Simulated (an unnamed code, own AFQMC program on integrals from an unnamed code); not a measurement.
# AlGeH₂ (doublet): AFQMC on the coupled-cluster ladder at scale of all distances = 1.722, cc-pVDZ, part 2 of 2

unnamed code, Gaussian basis, and an in-house AFQMC program on its integrals; all values are calculated; cc-pVDZ, frozen cores.

## 8. CCSD(T) on UHF

in.yaml reads:

```yaml
crystal:
  periodic: [false, false, false]
  atoms:
    - {symbol: Ge, position_ang: [0.000000, 0.005713, 1.158956]}
    - {symbol: Al, position_ang: [0.000000, -0.126560, -2.887708]}
    - {symbol: H, position_ang: [0.000000, 2.332609, -0.694899]}
    - {symbol: H, position_ang: [0.000000, 0.643527, -5.527460]}
basis:
  gaussian: {orbitals: cc-pVDZ}
magnetization: {spin_polarized: true, initial_magnetization: 1}
correlation: {method: ccsd_t, electrons: outside_noble_gas, hamiltonian_folder: ham}
```

Started as:

```bash
$ dft run in.yaml --threads 1 --pin off --events-out ev --progress --plain --max-ram 1382MiB
```

The program printed:

```text
Functional definition: HF
  name "HF"
  cite "Fock, Z. Phys. 61, 126 (1930) doi:10.1007/BF01340294"
  parent pbe
  exchange = exact_x
  correlation = 0
596 factors; integrals over basis functions are off by at most 7.5e-4 eV
mean field evaluation 1: about -63076.7028 eV, gradient 1.1e1 eV
mean field evaluation 2: about -63076.7086 eV, gradient 1.1e1 eV
mean field evaluation 4: about -63079.2831 eV, gradient 1.6e0 eV
mean field evaluation 8: about -63079.3499 eV, gradient 4.9e-1 eV
mean field evaluation 16: about -63080.9532 eV, gradient 9.6e-3 eV
mean field evaluation 32: about -63081.0544 eV, gradient 1.9e-5 eV
mean field evaluation 64: about -63080.7395 eV, gradient 2.6e-6 eV
mean field evaluation 96: about -63079.3198 eV, gradient 2.3e-5 eV
mean field evaluation 128: about -63081.0544 eV, gradient 4.3e-2 eV
mean field evaluation 160: about -63080.7536 eV, gradient 2.9e-3 eV
mean field evaluation 192: about -63080.6300 eV, gradient 3.6e-1 eV
mean field evaluation 224: about -63074.7196 eV, gradient 1.1e1 eV
mean field evaluation 256: about -63081.0354 eV, gradient 1.1e0 eV
mean field evaluation 288: about -63080.3290 eV, gradient 4.0e-1 eV
mean field evaluation 320: about -63080.9955 eV, gradient 2.9e-1 eV
mean field evaluation 352: about -63077.1104 eV, gradient 1.0e1 eV
mean field evaluation 384: about -63080.4346 eV, gradient 2.4e-1 eV
mean field evaluation 416: about -63081.1467 eV, gradient 7.6e-2 eV
mean field evaluation 448: about -63081.1453 eV, gradient 1.2e-1 eV
mean field evaluation 480: about -63080.3946 eV, gradient 5.7e-1 eV
mean field evaluation 512: about -63081.1467 eV, gradient 7.6e-2 eV
mean field evaluation 544: about -63077.6679 eV, gradient 1.1e1 eV
mean field evaluation 576: about -63079.4172 eV, gradient 7.0e-1 eV
mean field evaluation 608: about -63079.6380 eV, gradient 4.7e0 eV
mean field evaluation 640: about -63080.1118 eV, gradient 4.3e-1 eV
mean field evaluation 672: about -63079.7890 eV, gradient 2.3e-3 eV
mean field evaluation 704: about -63079.2560 eV, gradient 3.8e-2 eV
mean field evaluation 736: about -63080.9937 eV, gradient 5.4e-1 eV
mean field evaluation 768: about -63078.5894 eV, gradient 8.2e0 eV
mean field evaluation 800: about -63080.6573 eV, gradient 8.4e-1 eV
mean field evaluation 832: about -63080.7789 eV, gradient 2.8e-1 eV
mean field evaluation 864: about -63080.7184 eV, gradient 2.1e-1 eV
mean field evaluation 896: about -63080.6533 eV, gradient 1.0e-2 eV
mean field evaluation 928: about -63080.1674 eV, gradient 2.1e-3 eV
mean field evaluation 960: about -63080.5225 eV, gradient 2.7e-4 eV
mean field evaluation 992: about -63080.2674 eV, gradient 2.1e0 eV
mean field evaluation 1024: about -63080.6167 eV, gradient 1.1e-1 eV
mean field evaluation 1056: about -63080.6156 eV, gradient 2.3e-1 eV
mean field evaluation 1088: about -63080.0491 eV, gradient 4.6e-1 eV
mean field evaluation 1120: about -63080.4624 eV, gradient 3.7e-2 eV
mean field evaluation 1152: about -63080.4727 eV, gradient 1.6e-2 eV
mean field evaluation 1184: about -63079.6034 eV, gradient 4.4e-4 eV
mean field evaluation 1216: about -63079.2828 eV, gradient 2.4e-1 eV
mean field evaluation 1248: about -63079.2949 eV, gradient 9.5e-2 eV
mean field evaluation 1280: about -63080.3826 eV, gradient 3.6e-1 eV
mean field evaluation 1312: about -63076.3770 eV, gradient 6.0e0 eV
mean field evaluation 1344: about -63078.4987 eV, gradient 1.9e0 eV
mean field evaluation 1376: about -63078.6530 eV, gradient 4.6e-1 eV
mean field evaluation 1408: about -63078.2708 eV, gradient 3.7e-1 eV
mean field evaluation 1440: about -63078.3381 eV, gradient 1.7e-1 eV
mean field evaluation 1472: about -63077.9651 eV, gradient 7.7e0 eV
mean field evaluation 1504: about -63081.0453 eV, gradient 4.0e-1 eV
mean field evaluation 1536: about -63080.5798 eV, gradient 3.0e-2 eV
mean field evaluation 1568: about -63080.7350 eV, gradient 8.2e-1 eV
mean field evaluation 1600: about -63080.5106 eV, gradient 1.4e-2 eV
mean field evaluation 1632: about -63079.8653 eV, gradient 4.3e0 eV
mean field evaluation 1664: about -63080.2538 eV, gradient 1.1e0 eV
mean field evaluation 1696: about -63079.9228 eV, gradient 3.5e-3 eV
mean field evaluation 1728: about -63080.3246 eV, gradient 3.1e-1 eV
mean field evaluation 1760: about -63080.5802 eV, gradient 3.7e-2 eV
mean field evaluation 1792: about -63080.4171 eV, gradient 1.9e-2 eV
mean field evaluation 1824: about -63080.2767 eV, gradient 8.5e-3 eV
mean field evaluation 1856: about -63079.4213 eV, gradient 1.8e0 eV
mean field evaluation 1888: about -63074.4743 eV, gradient 1.2e1 eV
mean field evaluation 1920: about -63076.8974 eV, gradient 8.3e0 eV
mean field evaluation 1952: about -63077.7038 eV, gradient 9.2e0 eV
mean field evaluation 1984: about -63080.5804 eV, gradient 2.0e-6 eV
mean field evaluation 2016: about -63077.8415 eV, gradient 6.7e0 eV
mean field evaluation 2048: about -63080.2741 eV, gradient 1.3e0 eV
mean field evaluation 2080: about -63079.8678 eV, gradient 1.3e0 eV
mean field evaluation 2112: about -63080.5804 eV, gradient 2.0e-6 eV
mean field evaluation 2144: about -63079.7890 eV, gradient 2.8e-4 eV
mean field -63081.14703178 eV, -2318.1893954806 hartree, gradient 2.5e-6 eV, S^2 2.353063; 62 other end points of the search recorded, 0 dependent functions left out
determinant -63081.14703178 eV, -2318.1893954806 hartree, with singles and doubles -63084.64269427 eV, -2318.3178587079 hartree
determinant -63081.05442082 eV, -2318.1859920908 hartree, with singles and doubles -63084.63322699 eV, -2318.3175107915 hartree
determinant -63080.95317812 eV, -2318.1822714902 hartree, with singles and doubles -63084.56668554 eV, -2318.3150654386 hartree
determinant -63080.78667145 eV, -2318.1761524829 hartree, with singles and doubles -63084.51108132 eV, -2318.3130220210 hartree
determinant -63080.75490250 eV, -2318.1749849955 hartree, with singles and doubles -63084.37579754 eV, -2318.3080504338 hartree
determinant -63080.75361169 eV, -2318.1749375591 hartree, with singles and doubles -63084.33552011 eV, -2318.3065702655 hartree
determinant -63080.73947889 eV, -2318.1744181884 hartree, with singles and doubles -63084.05746117 eV, -2318.2963517881 hartree
determinant -63080.65340552 eV, -2318.1712550504 hartree, with singles and doubles -63084.30223857 eV, -2318.3053471918 hartree
determinant -63080.61892812 eV, -2318.1699880293 hartree, with singles and doubles -63084.25799668 eV, -2318.3037213321 hartree
determinant -63080.61651311 eV, -2318.1698992794 hartree, with singles and doubles -63084.05331808 eV, -2318.2961995325 hartree
determinant -63080.58039681 eV, -2318.1685720296 hartree, with singles and doubles -63084.01408308 eV, -2318.2947576725 hartree
determinant -63080.56528053 eV, -2318.1680165166 hartree, with singles and doubles -63083.67197463 eV, -2318.2821854191 hartree
determinant -63080.52252526 eV, -2318.1664452895 hartree, with singles and doubles -63083.59655570 eV, -2318.2794138245 hartree
determinant -63080.51045283 eV, -2318.1660016356 hartree, with singles and doubles -63084.35319185 eV, -2318.3072196901 hartree
determinant -63080.47406964 eV, -2318.1646645783 hartree, with singles and doubles -63083.53802835 eV, -2318.2772629840 hartree
determinant -63080.46038720 eV, -2318.1641617579 hartree, with singles and doubles -63083.47826266 eV, -2318.2750666354 hartree
determinant -63080.41708396 eV, -2318.1625703930 hartree, with singles and doubles -63083.34601997 eV, -2318.2702068061 hartree
determinant -63080.38274672 eV, -2318.1613085227 hartree, with singles and doubles -63083.89709359 eV, -2318.2904583883 hartree
determinant -63080.37387287 eV, -2318.1609824147 hartree, with singles and doubles -63083.38385567 eV, -2318.2715972427 hartree
determinant -63080.32248135 eV, -2318.1590938112 hartree, with singles and doubles -63083.24615687 eV, -2318.2665369049 hartree
determinant -63080.31071791 eV, -2318.1586615131 hartree, with singles and doubles -63084.29635946 eV, -2318.3051311383 hartree
determinant -63080.27677907 eV, -2318.1574142835 hartree, with singles and doubles -63083.96092721 eV, -2318.2928042305 hartree
determinant -63080.16744764 eV, -2318.1533964275 hartree, with singles and doubles -63083.44373353 eV, -2318.2737977132 hartree
determinant -63079.93739013 eV, -2318.1449419702 hartree, with singles and doubles -63082.91755512 eV, -2318.2544610133 hartree
determinant -63079.92587314 eV, -2318.1445187286 hartree, with singles and doubles -63083.36720493 eV, -2318.2709853393 hartree
determinant -63079.92279809 eV, -2318.1444057226 hartree, with singles and doubles -63082.85298975 eV, -2318.2520882799 hartree
determinant -63079.78904162 eV, -2318.1394902628 hartree, with singles and doubles -63084.01624250 eV, -2318.2948370298 hartree
determinant -63079.67447558 eV, -2318.1352800385 hartree, with singles and doubles -63082.59734595 eV, -2318.2426935435 hartree
determinant -63079.60335125 eV, -2318.1326662677 hartree, with singles and doubles -63082.53343111 eV, -2318.2403447165 hartree
determinant -63079.52715507 eV, -2318.1298661098 hartree, with singles and doubles -63084.36801436 eV, -2318.3077644073 hartree
determinant -63079.31984887 eV, -2318.1222477473 hartree, with singles and doubles -63084.55151165 eV, -2318.3145078083 hartree
determinant -63079.30557556 eV, -2318.1217232130 hartree, with singles and doubles -63083.23460256 eV, -2318.2661122919 hartree
determinant -63079.29861015 eV, -2318.1214672386 hartree, with singles and doubles -63083.22886908 eV, -2318.2659015905 hartree
determinant -63079.25646723 eV, -2318.1199185148 hartree, with singles and doubles -63082.69098991 eV, -2318.2461348954 hartree
determinant -63079.00297974 eV, -2318.1106030215 hartree, with singles and doubles -63082.72743139 eV, -2318.2474740951 hartree
determinant -63078.36537664 eV, -2318.0871715400 hartree, with singles and doubles -63080.54658971 eV, -2318.1673296417 hartree
determinant -63078.29720971 eV, -2318.0846664514 hartree, with singles and doubles -63080.50952107 eV, -2318.1659673944 hartree
determinant -63081.14703178 eV, -2318.1893954806 hartree, with singles and doubles -63084.75035119 eV, -2318.3218150266 hartree
determinant -63081.05442082 eV, -2318.1859920908 hartree, with singles and doubles -63084.74642071 eV, -2318.3216705842 hartree
determinant -63080.95317812 eV, -2318.1822714902 hartree, with singles and doubles -63084.63591046 eV, -2318.3176094072 hartree
determinant -63080.78667145 eV, -2318.1761524829 hartree, with singles and doubles -63084.61322021 eV, -2318.3167755560 hartree
determinant -63080.75490250 eV, -2318.1749849955 hartree, with singles and doubles -63084.58236195 eV, -2318.3156415360 hartree
determinant -63080.75361169 eV, -2318.1749375591 hartree, with singles and doubles -63084.53523165 eV, -2318.3139095293 hartree
determinant -63080.65340552 eV, -2318.1712550504 hartree, with singles and doubles -63084.33483192 eV, -2318.3065449753 hartree
determinant -63080.61892812 eV, -2318.1699880293 hartree, with singles and doubles -63084.43215875 eV, -2318.3101216702 hartree
determinant -63080.51045283 eV, -2318.1660016356 hartree, with singles and doubles -63084.36028130 eV, -2318.3074802226 hartree
determinant -63080.31071791 eV, -2318.1586615131 hartree, with singles and doubles -63084.36678898 eV, -2318.3077193753 hartree
determinant -63079.52715507 eV, -2318.1298661098 hartree, with singles and doubles -63084.53978104 eV, -2318.3140767164 hartree
determinant -63079.31984887 eV, -2318.1222477473 hartree, with singles and doubles -63084.59415763 eV, -2318.3160750192 hartree
determinant -63080.72183340 eV, -2318.1737697286 hartree, with singles and doubles -63084.71280680 eV, -2318.3204352956 hartree
19 core orbitals not correlated: weight in the atoms' cores, before any rotation towards them, 1.000 or more for the frozen orbitals, at most 0.000 for the correlated occupied ones
reference -63081.14703178 eV, -2318.1893954806 hartree; 5, 4 occupied and 31, 32 virtual orbitals, 596 factors
second order -2.25068997 eV of doubles, -0.00000000 eV of singles
cycle   1  -3.60332027 eV  change   -8.5e-7 eV  update   6.4e-6
perturbative correction -0.16042320 eV, -0.0058954438 hartree
Total energy: -63084.91077524 eV, -2318.3277105018 hartree
```

Wall time 1.7 min (1 thread of Intel Xeon Platinum 8259CL at 2.50GHz (Skylake/Cascade Lake), shared host).

From the report: ⟨S²⟩ of the determinant 2.353 (pure doublet: 0.75); correlation -3.7637 eV; T1 0.096; largest double amplitude 0.14. The determinant is far from a pure spin state, so its energy mixes those of several spin states (harmless only where they are near-degenerate, as at dissociation).

This run also writes the integrals to the folder ham.

## 9. Phaseless AFQMC, CISD trial on UHF

It reads the integrals that the CCSD(T) run on this determinant wrote.

Started as:

```bash
$ afqmc ham --method phaseless --trial cisd --walkers 60 --populations 1 --least-time 40 --time-step 0.005 --steps-per-block 50 --equilibration-blocks 40 --max-blocks 300 --target-error 0.00072 --factor-cut 1e-05 --start spin_pure --seed 7752 --release-times 0.24,0.51,0.99,1.62,2.4 --release-step 0.03 --release-every 4 --taylor-order 6
```

The program printed:

```text
orbitals 36  electrons 5 4  factors 231 of 596
reference energy -2318.18939548 Eh
CCSD correlation -0.13241933 Eh in 32 cycles, weight of the determinant in the CISD state 0.6592
energy of the start -2318.274837 Eh
 block  time / (1/Eh)  mean weight  energy / Eh
     1     0.250  1.0002  -2318.287159
     2     0.500  0.9989  -2318.296766
     3     0.750  0.9981  -2318.304285
     4     1.000  0.9981  -2318.311816
     5     1.250  1.0005  -2318.316527
     6     1.500  1.0005  -2318.317590
     7     1.750  0.9997  -2318.316505
     8     2.000  0.9992  -2318.317708
     9     2.250  1.0002  -2318.319157
    10     2.500  1.0006  -2318.323731
    11     2.750  0.9989  -2318.328412
    16     4.000  1.0005  -2318.342150
    21     5.250  0.9994  -2318.330811
    26     6.500  0.9996  -2318.331753
    31     7.750  1.0030  -2318.330814
    36     9.000  0.9998  -2318.342896
    41    10.250  0.9994  -2318.340235
    46    11.500  0.9994  -2318.328926
    51    12.750  1.0008  -2318.333974
    56    14.000  0.9987  -2318.324047
    61    15.250  1.0015  -2318.332703
    66    16.500  1.0002  -2318.328368
    71    17.750  0.9997  -2318.331496
    76    19.000  1.0019  -2318.336922
    81    20.250  1.0004  -2318.327710
    86    21.500  1.0011  -2318.329827
    91    22.750  0.9994  -2318.336136
    96    24.000  0.9993  -2318.333101
   101    25.250  1.0022  -2318.329455
   106    26.500  0.9998  -2318.334875
   111    27.750  1.0014  -2318.338674
   116    29.000  0.9996  -2318.331209
   121    30.250  1.0004  -2318.330548
   126    31.500  0.9997  -2318.325714
   131    32.750  1.0006  -2318.337844
   136    34.000  0.9990  -2318.331697
   141    35.250  1.0002  -2318.330707
   146    36.500  1.0002  -2318.327789
   151    37.750  1.0022  -2318.337084
   156    39.000  1.0005  -2318.335847
   161    40.250  1.0024  -2318.336515
   166    41.500  0.9997  -2318.322168
   171    42.750  1.0021  -2318.332520
   176    44.000  0.9990  -2318.340605
   181    45.250  1.0003  -2318.326449
   186    46.500  0.9983  -2318.322862
   191    47.750  1.0001  -2318.331120
   196    49.000  1.0010  -2318.337114
blocks merged  error / Eh  count
     1  0.000413  160
     2  0.000509  80
     4  0.000615  40
     8  0.000624  20
    16  0.000425  10
released: time / (1/Eh)  energy / Eh  error  mean overlap
  0.24  -2318.331524  0.001162  1.0142
  0.51  -2318.331813  0.001329  1.0146
  0.99  -2318.333875  0.001651  1.0078
  1.62  -2318.335357  0.001382  1.0078
  2.40  -2318.337689  0.002548  0.9693
energy -2318.331589 +/- 0.000624 Eh
```

Energy -63085.0163 ± 0.0170 eV. Caveats: constraint bias not in the error.

## 10. All levels side by side

On the UHF determinant, counted from CCSD(T) (a yardstick, not exact):

| level | energy (eV) | from CCSD(T) (kJ/mol) | statistical error (kJ/mol) |
| --- | --- | --- | --- |
| HF | -63081.1470 | +363.1 |  |
| MP2 | -63083.3977 | +146.0 |  |
| CCSD | -63084.7504 | +15.5 |  |
| CCSD(T) | -63084.9108 | 0.0 |  |
| Phaseless AFQMC, CISD trial, step 0.005, 60 walkers | -63085.0163 | -10.2 | 1.6 |

The functionals' totals stand on their own zeros and serve differences with other points: PBE -63127.223 eV; r2SCAN -63138.112 eV; PBE0 -63128.893 eV; B3LYP -63141.454 eV; wB97M-V -63135.280 eV; B2PLYP -63124.449 eV.

## 11. Results

This closing draws on all 2 parts.

| quantity | value |
| --- | --- |
| Phaseless AFQMC, CISD trial on UHF from CCSD(T) | -10.2 ± 1.6 kJ/mol |

**Reading.** On UHF the phaseless walk with the CISD trial lies -10.2 kJ/mol from CCSD(T), 6 times its error bar. Error bars are statistical and leave out the constraint, the time step and what remains of the start.
